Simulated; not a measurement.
**BCl: from a guess to a relaxed structure**

The task: take a trial cell of BCl to zero force and stress.

Computed with an electronic-structure code (DFT PBE, scalar-relativistic, plane waves, PAW, unless a step's input says otherwise).

## Step 1: The starting structure

It takes space group Fm-3m (No. 225, cubic). The conventional cell has a = 4.905 Å, b = 4.905 Å, c = 4.905 Å, α = 90.00°, β = 90.00°, γ = 90.00°. B (site symmetry m-3m) is surrounded by 6 Cl at 2.45 Å. Around Cl (site symmetry m-3m) lie 6 B at 2.45 Å.

As a file:

```
B Cl
1.0
     0.00000    2.45259    2.45259
     2.45259    0.00000    2.45259
     2.45259    2.45259    0.00000
B Cl
1 1
Direct
  0.50000 0.50000 0.50000
  0.00000 0.00000 0.00000
```

A structure generator made this guess: species swapped into a database cell of CeO (Fm-3m, No. 225), with Cl on the Ce sites and B on the O sites. The dimensions are guesses.

## Step 2: The guess as it stands, on a coarse mesh

The input, input.yaml:

```yaml
crystal:
  lattice:
    - [0.0, 2.45258846, 2.45258846]
    - [2.45258846, 0.0, 2.45258846]
    - [2.45258846, 2.45258846, 0.0]
  atoms:
    - { symbol: B, position: [0.5, 0.5, 0.5] }
    - { symbol: Cl, position: [0.0, 0.0, 0.0] }
basis:
  ecutwfc: 420
kpoints:
  mp_grid: { grid: [6, 6, 6] }
hamiltonian:
  xc: pbe
scf:
  occupations: { method: gaussian, width: 0.1 }
  lower_state_search: "off"
output:
  forces: true
  stress: true
  eigenvalues: true
```

The run is started by

```console
> dft run input.yaml --threads 1 --pin off --max-ram 2560MiB --backend cpu --events-out ev --progress --plain --runs-dir out
```

The program printed, shortened:

```text
Warning: RAYON_NUM_THREADS=1 ignored (pool sized by the plan → 1); use --threads N
[...]
Pseudopotentials: kind: paw
Pseudopotential: B, paw, valence charge 3, recommended cutoff 420 eV (normal), B.paw
Pseudopotential: Cl, paw, valence charge 7, recommended cutoff 420 eV (normal), Cl.paw
Functional definition: PBE
[...]
Crystal: 2 atoms, lattice volume = 29.506 Å³
Basis set: ecut = 420 eV, 561 PW (Γ), exchange–correlation on 48×48×48 points (8 copies of the dense FFT grid, shifted against one another)
Bands: 9, of which v1, the nominal top of the filled ones, is band 5 counted from 1 (4 counted from 0)
Symmetry: 48 space group operations
Space group: Fm-3m (ITA 225), of the structure as read, at distance tolerance 3.1e-5 Å
k-points: 16 of 216
[...]
SCF iter   1: F=—  HF=-1232.304426 eV  |F-HF|=—  |Δ(HF+E_count)|=         —  Δρ=2.83e-3  dr2=3.14e-3  ethr=1.77e-3  ⟨swp⟩=5.9  Hψ=1015  notcnv=0
[...]
SCF iter   6: F=-1232.304290 eV  HF=-1232.304290 eV  |F-HF|=1.80e-11  |Δ(HF+E_count)|=   2.26e-9  Δρ=2.88e-7  dr2=3.57e-11  ethr=1.23e-10  ⟨swp⟩=1.4  Hψ=442  notcnv=0
[...]
SCF converged after 6 iterations
Free energy (F): -1232.304290 eV
[...]
E sigma→0 (E₀):  -1232.304290 eV
Entropy (-TS):   -0.000001 eV (-0.000 meV/atom)
Fermi energy:    7.771175 eV
[...]
--- Forces (eV/Å), atoms counted from 1 ---
  atom   1  B      0.00000000    -0.00000000    -0.00000000
  atom   2  Cl    -0.00000000     0.00000000     0.00000000
[...]
--- Stress (GPa, compression-positive) ---
        4.265077      -0.000000       0.000000
       -0.000000       4.265077      -0.000000
        0.000000       0.000000       4.265077
  P = ⅓ Tr σ = 4.2651 GPa (42.651 kbar)
--- Band table (eV; the first three rows and the last of 16) ---
  k-point 0: bands = ["-10.9972", "3.0895", "3.0895", "3.0895", "3.5705", "11.0849", "11.0849", "11.0849", "15.1255"]
[...]
```

Wall time 0.97 s (1 thread of Intel Xeon at 2.70GHz, shared host); peak memory 0.28 GiB.

Read-out: pressure 4.3 GPa, largest force 0.00 eV/Å, gap on this mesh 0.59 eV. A cheap, loose relaxation comes first.

## Step 3: Coarse relaxation

Edit input.yaml of step 2 so:

```diff
@@ -21 +21,6 @@
   eigenvalues: true
+relax:
+  adjacent_minimum: "off"
+  f_tol: 0.04
+  max_steps: 70
+  cell: { stress_tol: 0.4 }
```

The run is started by

```console
> dft run input.yaml --threads 1 --pin off --max-ram 2560MiB --backend cpu --events-out ev --progress --plain --runs-dir out
```

The program printed:

```text
Warning: RAYON_NUM_THREADS=1 ignored (pool sized by the plan → 1); use --threads N
Engine: dft, x86_64-unknown-linux-gnu
[... 4 set-up lines as earlier in the session ...]
  parameter kappa = 0.804
  parameter beta = 0.06672455060314922
  exchange = pbe_x(kappa = kappa, mu = beta*pi^2/3)
  correlation = pbe_c(beta = beta)
Crystal: 2 atoms, lattice volume = 29.506 Å³
Basis set: ecut = 420 eV, 561 PW (Γ), exchange–correlation on 48×48×48 points (8 copies of the dense FFT grid, shifted against one another)
Bands: 9, of which v1, the nominal top of the filled ones, is band 5 counted from 1 (4 counted from 0)
[... 2 set-up lines as earlier in the session ...]
k-points: 16 of 216
Non-local potential: B, projectors of the file, l = 0: 2, l = 1: 2, l = 2: 1
Non-local potential: Cl, projectors of the file, l = 0: 2, l = 1: 2, l = 2: 2
PAW form: soft (Blöchl's): semilocal exchange-correlation on the pseudo side does not see the compensation charge
PAW one-centre angular grid: B, 110 points (default); XC on 64 Gauss nodes
PAW one-centre angular grid: Cl, 110 points (default); XC on 64 Gauss nodes
Initial density: superposition of atomic densities (neutral atoms: chi_scale 0, normalization atom), corrected by the library's trained network
Initial wavefunctions: pseudopotential atomic-orbital guess
Functional: x = pbe(κ = 0.804, μ = 0.2195149727645171), c = pbe(β = 0.06672455060314922)
SCF iter   1: F=—  HF=-1232.304426 eV  |F-HF|=—  |Δ(HF+E_count)|=         —  Δρ=2.83e-3  dr2=3.14e-3  ethr=1.77e-3  ⟨swp⟩=5.9  Hψ=1015  notcnv=0
preconditioner: auto → none  [insulator: Δε(μ)=0.588 eV  Ē_g=11.657 eV  σ=0.100 eV  W_gap=1.00  n_scr=8 (ndim 8)  ℏωp=21.6 eV  f_vac=0.000  D(μ)=0.00/eV (n_scr^D=0)  ε∞_Penn≈4.4]
SCF iter   2: F=—  HF=-1232.304232 eV  |F-HF|=—  |Δ(HF+E_count)|=   1.94e-4  Δρ=1.42e-3  dr2=7.98e-4  ethr=3.14e-5  ⟨swp⟩=1.4  Hψ=287  notcnv=0
SCF iter   3: F=—  HF=-1232.304293 eV  |F-HF|=—  |Δ(HF+E_count)|=   6.11e-5  Δρ=1.58e-4  dr2=1.02e-5  ethr=7.98e-6  ⟨swp⟩=2.6  Hψ=192  notcnv=0
SCF iter   4: F=—  HF=-1232.304290 eV  |F-HF|=—  |Δ(HF+E_count)|=   3.15e-6  Δρ=6.06e-5  dr2=1.48e-6  ethr=1.02e-7  ⟨swp⟩=1.4  Hψ=166  notcnv=0
iter 5 did not close the SCF: its close was put off for the readings that it lacked (scf_convergence_deferred on its scf_iter line)
SCF iter   5: F=-1232.304290 eV  HF=-1232.304290 eV  |F-HF|=4.20e-9  |Δ(HF+E_count)|=   1.07e-7  Δρ=5.97e-6  dr2=1.23e-8  ethr=1.48e-8  ⟨swp⟩=2.4  Hψ=199  notcnv=0
SCF iter   6: F=-1232.304290 eV  HF=-1232.304290 eV  |F-HF|=1.80e-11  |Δ(HF+E_count)|=   2.26e-9  Δρ=2.88e-7  dr2=3.57e-11  ethr=1.23e-10  ⟨swp⟩=1.4  Hψ=442  notcnv=0
SCF 1 converged in 6 iterations: F = -1232.304290 eV  dr2 = 3.57e-11
relax step   1: F+E_penalty+E_count = -1232.30429001 eV  Δ(F+E_penalty+E_count) = +0.000e0 eV  max|allowed force component| = 1.463e-30 eV/Å  Δτ_max = 0.0000 Å  P = +4.265 GPa  Ω = 29.506 Å³  (6 SCF iters, dr2 threshold 1.00e-7 eV, accepted)
Crystal: 2 atoms, lattice volume = 31.186 Å³
Basis set: ecut = 420 eV, 609 PW (Γ), exchange–correlation on 48×48×48 points (8 copies of the dense FFT grid, shifted against one another)
Initial density: handed on by an earlier stage of this run
Initial wavefunctions: those handed on with the density
iter 1 solved again at ethr=1.50e-4 eV; its pass at ethr=3.10e-3 eV (dr2=1.50e-2 eV) is discarded
SCF iter   1: F=—  HF=-1232.341642 eV  |F-HF|=—  |Δ(HF+E_count)|=         —  Δρ=5.30e-3  dr2=1.54e-2  ethr=1.50e-4  ⟨swp⟩=1.0  Hψ=1163  notcnv=0
preconditioner: auto → none  [insulator: Δε(μ)=0.492 eV  Ē_g=11.385 eV  σ=0.100 eV  W_gap=1.00  n_scr=8 (ndim 8)  ℏωp=21.0 eV  f_vac=0.000  D(μ)=0.00/eV (n_scr^D=0)  ε∞_Penn≈4.4]
SCF iter   2: F=—  HF=-1232.338278 eV  |F-HF|=—  |Δ(HF+E_count)|=   3.36e-3  Δρ=2.60e-3  dr2=3.73e-3  ethr=1.50e-4  ⟨swp⟩=1.0  Hψ=144  notcnv=0
SCF iter   3: F=—  HF=-1232.337185 eV  |F-HF|=—  |Δ(HF+E_count)|=   1.09e-3  Δρ=1.96e-4  dr2=1.60e-5  ethr=3.73e-5  ⟨swp⟩=2.0  Hψ=160  notcnv=0
SCF iter   4: F=—  HF=-1232.337196 eV  |F-HF|=—  |Δ(HF+E_count)|=   1.06e-5  Δρ=4.24e-5  dr2=1.73e-7  ethr=1.60e-7  ⟨swp⟩=2.4  Hψ=211  notcnv=0
iter 5 did not close the SCF: its close was put off for the readings that it lacked (scf_convergence_deferred on its scf_iter line)
SCF iter   5: F=-1232.337196 eV  HF=-1232.337196 eV  |F-HF|=2.41e-10  |Δ(HF+E_count)|=   6.45e-7  Δρ=2.35e-6  dr2=1.20e-9  ethr=1.73e-9  ⟨swp⟩=2.0  Hψ=214  notcnv=0
SCF iter   6: F=-1232.337196 eV  HF=-1232.337196 eV  |F-HF|=9.55e-12  |Δ(HF+E_count)|=  5.80e-10  Δρ=3.42e-7  dr2=1.56e-11  ethr=1.20e-11  ⟨swp⟩=1.0  Hψ=425  notcnv=0
SCF 2 converged in 6 iterations: F = -1232.337196 eV  dr2 = 1.56e-11
relax step   2: F+E_penalty+E_count = -1232.33719649 eV  Δ(F+E_penalty+E_count) = -3.291e-2 eV  max|allowed force component| = 5.588e-31 eV/Å  Δτ_max = 0.0000 Å  P = +2.163 GPa  Ω = 31.186 Å³  energy of the carried Pulay correction = -3.814e-4 eV  (6 SCF iters, dr2 threshold 2.00e-7 eV, accepted)
Crystal: 2 atoms, lattice volume = 33.125 Å³
Basis set: ecut = 420 eV, 645 PW (Γ), exchange–correlation on 48×48×48 points (8 copies of the dense FFT grid, shifted against one another)
iter 1 solved again at ethr=1.81e-4 eV; its pass at ethr=3.10e-3 eV (dr2=1.81e-2 eV) is discarded
SCF iter   1: F=—  HF=-1232.356362 eV  |F-HF|=—  |Δ(HF+E_count)|=         —  Δρ=5.55e-3  dr2=1.88e-2  ethr=1.81e-4  ⟨swp⟩=1.0  Hψ=1161  notcnv=0
preconditioner: auto → none  [insulator: Δε(μ)=0.136 eV  Ē_g=11.072 eV  σ=0.100 eV  W_gap=0.66  n_scr=8 (ndim 8)  ℏωp=20.4 eV  f_vac=0.000  D(μ)=0.26/eV (n_scr^D=0)  ε∞_Penn≈4.4]
SCF iter   2: F=—  HF=-1232.352470 eV  |F-HF|=—  |Δ(HF+E_count)|=   3.89e-3  Δρ=2.82e-3  dr2=4.88e-3  ethr=1.81e-4  ⟨swp⟩=1.0  Hψ=144  notcnv=0
SCF iter   3: F=—  HF=-1232.351066 eV  |F-HF|=—  |Δ(HF+E_count)|=   1.40e-3  Δρ=2.23e-4  dr2=2.30e-5  ethr=4.88e-5  ⟨swp⟩=2.0  Hψ=161  notcnv=0
SCF iter   4: F=—  HF=-1232.351071 eV  |F-HF|=—  |Δ(HF+E_count)|=   5.43e-6  Δρ=4.97e-5  dr2=2.60e-7  ethr=2.30e-7  ⟨swp⟩=2.4  Hψ=222  notcnv=0
iter 5 did not close the SCF: its close was put off for the readings that it lacked (scf_convergence_deferred on its scf_iter line)
SCF iter   5: F=-1232.351072 eV  HF=-1232.351072 eV  |F-HF|=1.76e-9  |Δ(HF+E_count)|=   1.08e-6  Δρ=3.49e-6  dr2=4.64e-9  ethr=2.60e-9  ⟨swp⟩=2.1  Hψ=222  notcnv=0
SCF iter   6: F=-1232.351072 eV  HF=-1232.351072 eV  |F-HF|=1.91e-11  |Δ(HF+E_count)|=  1.80e-10  Δρ=4.28e-7  dr2=2.88e-11  ethr=4.64e-11  ⟨swp⟩=1.7  Hψ=414  notcnv=0
SCF 3 converged in 6 iterations: F = -1232.351072 eV  dr2 = 2.88e-11
relax step   3: F+E_penalty+E_count = -1232.35107217 eV  Δ(F+E_penalty+E_count) = -1.388e-2 eV  max|allowed force component| = 6.163e-31 eV/Å  Δτ_max = 0.0000 Å  P = +0.338 GPa  Ω = 33.125 Å³  energy of the carried Pulay correction = -7.962e-4 eV  (6 SCF iters, dr2 threshold 2.00e-7 eV, accepted)
Basis set: ecut = 420 eV, 645 PW (Γ), exchange–correlation on 50×50×50 points (8 copies of the dense FFT grid, shifted against one another)
Initial wavefunctions: pseudopotential atomic-orbital guess (no wavefunctions were taken with the density)
iter 1 solved again at ethr=5.76e-6 eV; its pass at ethr=3.10e-3 eV (dr2=5.76e-4 eV) is discarded
SCF iter   1: F=—  HF=-1232.352238 eV  |F-HF|=—  |Δ(HF+E_count)|=         —  Δρ=9.57e-5  dr2=4.87e-7  ethr=5.76e-6  ⟨swp⟩=2.1  Hψ=1321  notcnv=0
eigensolver tolerance schedule: the retry pair's looser diagonalisation over-reported the residual by 1181.93 of it (diagonalisation noise at an unbounded share of the residual, at the tolerance the schedule requests for it); recorded, not acted on — ethr = c·dr2/N_el stays at c = 1.0e-1
preconditioner: auto → none  [insulator: Δε(μ)=0.166 eV  Ē_g=10.996 eV  σ=0.100 eV  W_gap=0.76  n_scr=8 (ndim 8)  ℏωp=20.4 eV  f_vac=0.000  D(μ)=0.21/eV (n_scr^D=0)  ε∞_Penn≈4.4]
SCF iter   2: F=—  HF=-1232.352236 eV  |F-HF|=—  |Δ(HF+E_count)|=   1.39e-6  Δρ=4.95e-5  dr2=1.33e-7  ethr=4.87e-9  ⟨swp⟩=2.1  Hψ=226  notcnv=0
SCF iter   3: F=—  HF=-1232.352238 eV  |F-HF|=—  |Δ(HF+E_count)|=   1.71e-6  Δρ=4.68e-6  dr2=6.60e-9  ethr=1.33e-9  ⟨swp⟩=2.0  Hψ=225  notcnv=0
iter 4 did not close the SCF: its close was put off for the readings that it lacked (scf_convergence_deferred on its scf_iter line)
SCF iter   4: F=-1232.352238 eV  HF=-1232.352238 eV  |F-HF|=2.62e-10  |Δ(HF+E_count)|=   1.68e-9  Δρ=1.76e-6  dr2=6.41e-10  ethr=6.60e-11  ⟨swp⟩=2.0  Hψ=217  notcnv=0
iter 5 did not close the SCF: its close was put off for the readings that it lacked (scf_convergence_deferred on its scf_iter line)
SCF iter   5: F=-1232.352238 eV  HF=-1232.352238 eV  |F-HF|=3.55e-11  |Δ(HF+E_count)|=  5.46e-10  Δρ=4.33e-7  dr2=5.40e-11  ethr=6.41e-12  ⟨swp⟩=2.0  Hψ=224  notcnv=0
SCF iter   6: F=-1232.352238 eV  HF=-1232.352238 eV  |F-HF|=2.50e-12  |Δ(HF+E_count)|=  1.68e-11  Δρ=1.15e-7  dr2=3.41e-12  ethr=1.00e-12  ⟨swp⟩=2.0  Hψ=432  notcnv=0
SCF 4 converged in 6 iterations: F = -1232.352238 eV  dr2 = 3.41e-12
relax step   4: F+E_penalty+E_count = -1232.35223793 eV  Δ(F+E_penalty+E_count) = -1.166e-3 eV  max|allowed force component| = 6.327e-31 eV/Å  Δτ_max = 0.0000 Å  P = +0.369 GPa  Ω = 33.125 Å³  stress off target by 3.69e-1 GPa  SCF on the basis re-selected at this cell (its energy is not comparable with the rows above)  (6 SCF iters)
basis re-selected at this cell: Δ(F+E_penalty+E_count) = -1.166e-3 eV, ΔP = +0.031 GPa vs the last step (what re-selecting the basis moved, of the pressure what is left beyond the Pulay correction that the steps carried, after the strain that the cell walked since its last selection, with what the two solves' SCF thresholds leave and, on support functions, any second-order correction that the steps lacked; it is no measure of the basis error at this ecutwfc). The dense FFT grid was sized anew with the basis: this SCF ran on 25×25×25 points, the steps before it on 24×24×24, so part of this shift can come from that change (see relax.cell in the input reference). This SCF's stress stands 3.69e-1 GPa from its target on what of the cell is left free (relax.cell.stress_tol is 4.00e-1 GPa) and its largest allowed force component is 6.33e-31 eV/Å (relax.f_tol is 4.00e-2 eV/Å): within both
SCF converged after 6 iterations
Free energy (F): -1232.352238 eV
Harris-Foulkes:  -1232.352238 eV  (|F-HF|=2.50e-12)
Internal energy: -1232.351187 eV  (E = F + TS)
E sigma→0 (E₀):  -1232.351712 eV
Entropy (-TS):   -0.001051 eV (-0.525 meV/atom)
Fermi energy:    6.154763 eV
--- Per-component energies (eV) ---
  E_band       = -12.759182
  E_kinetic    = 192.028336
  E_local      = -219.494850  (includes V_loc(G=0)·N_el)
  E_nonlocal   = 46.391512
  E_hartree    = 60.524053
  E_xc         = -134.550196
  E_vxc        = -154.003293  (∫ρ·V_xc dr)
  E_paw        = -737.061484  (= ΣΔE_a)
  E_vpaw       = 1.270892  (= ΣTr[D̂ρ^β])
  E_aug_tail   = 0.000092  (compensation charges beyond the density's cutoff)
  E_ewald      = -440.188651
  E_smearing   = -0.001051  (= −TS)
  E_closure    = 0.000000  (closes the sum)
  Σ components = -1232.352238   (vs F -1232.352238, Δ=0.00e0)
--- Forces (eV/Å), atoms counted from 1 ---
  atom   1  B      0.00000000    -0.00000000    -0.00000000
  atom   2  Cl    -0.00000000     0.00000000    -0.00000000
  max |Σ_I F_I| component: 9.70e-31 eV/Å
--- Stress (GPa, compression-positive) ---
        0.368657      -0.000000      -0.000000
       -0.000000       0.368657       0.000000
       -0.000000       0.000000       0.368657
  P = ⅓ Tr σ = 0.3687 GPa (3.687 kbar)
--- Band table (eV; the first three rows and the last of 16) ---
  k-point 0: bands = ["-11.5705", "1.6893", "1.9834", "1.9834", "1.9834", "9.2697", "9.2697", "9.2697", "13.9407"]
  k-point 1: bands = ["-11.3772", "-0.2871", "1.9812", "1.9812", "3.7475", "8.4744", "8.4744", "8.5653", "13.9487"]
  k-point 2: bands = ["-10.9375", "-2.0661", "1.9991", "1.9991", "5.1229", "7.2770", "7.2857", "7.2857", "14.9457"]
  k-point 15: bands = ["-10.3996", "-0.9340", "-0.7792", "0.0058", "3.3463", "7.9860", "9.8701", "10.3156", "12.5662"]
--- Relaxed structure (3 steps of the walk, 3 accepted, 1 SCFs on fresh bases) ---
  F+E_penalty+E_count = -1232.35223793 eV   max|allowed force component| = 6.327e-31 eV/Å   (the final SCF, on the basis selected at the relaxed cell)
  cell:  # Å, volume = 33.1254 Å³
    - [-7.133520846053826e-34, 2.549041611081028, 2.549041611081028]
    - [2.549041611081028, -2.292917414803015e-34, 2.549041611081028]
    - [2.549041611081028, 2.549041611081028, -3.3119918213821335e-34]
  atoms:
    - { symbol: B, position: [0.5, 0.5, 0.5] }
    - { symbol: Cl, position: [-2.2903539516491112e-35, 1.9631605299849299e-35, 3.271934216641525e-35] }
```

It took 2.6 s on 1 thread of Intel Xeon at 2.70GHz, shared host; peak memory 0.3 GiB.

Relaxation path:

| step | E - E(step 1) (eV/cell) | largest force component (eV/Å) | pressure (GPa) | volume (Å³) |
| --- | --- | --- | --- | --- |
| 1 | 0.0000 | 0.0000 | 4.27 | 29.51 |
| 2 | -0.0329 | 0.0000 | 2.16 | 31.19 |
| 3 | -0.0468 | 0.0000 | 0.34 | 33.13 |
| 4 | -0.0479 | 0.0000 | 0.37 | 33.13 |

Step 1 is the start. Step 4 repeats the geometry before it on a plane-wave basis chosen anew for that cell, so its energy need not be comparable with the rows above.

Lengths and angles in the start's conventional setting:

|  | before | after | change |
| --- | --- | --- | --- |
| a (Å) | 4.905 | 5.098 | +3.9 % |
| b (Å) | 4.905 | 5.098 | +3.9 % |
| c (Å) | 4.905 | 5.098 | +3.9 % |
| volume (Å³/atom) | 14.75 | 16.56 | +12.3 % |
| shortest distance (Å) | 2.453 | 2.549 | +3.9 % |
| space group (0.01 Å) | Fm-3m | Fm-3m | same |


The run keeps the 48 symmetry operations of the start, so it could not have lowered the symmetry.

(Continued in part 2 of 2.)
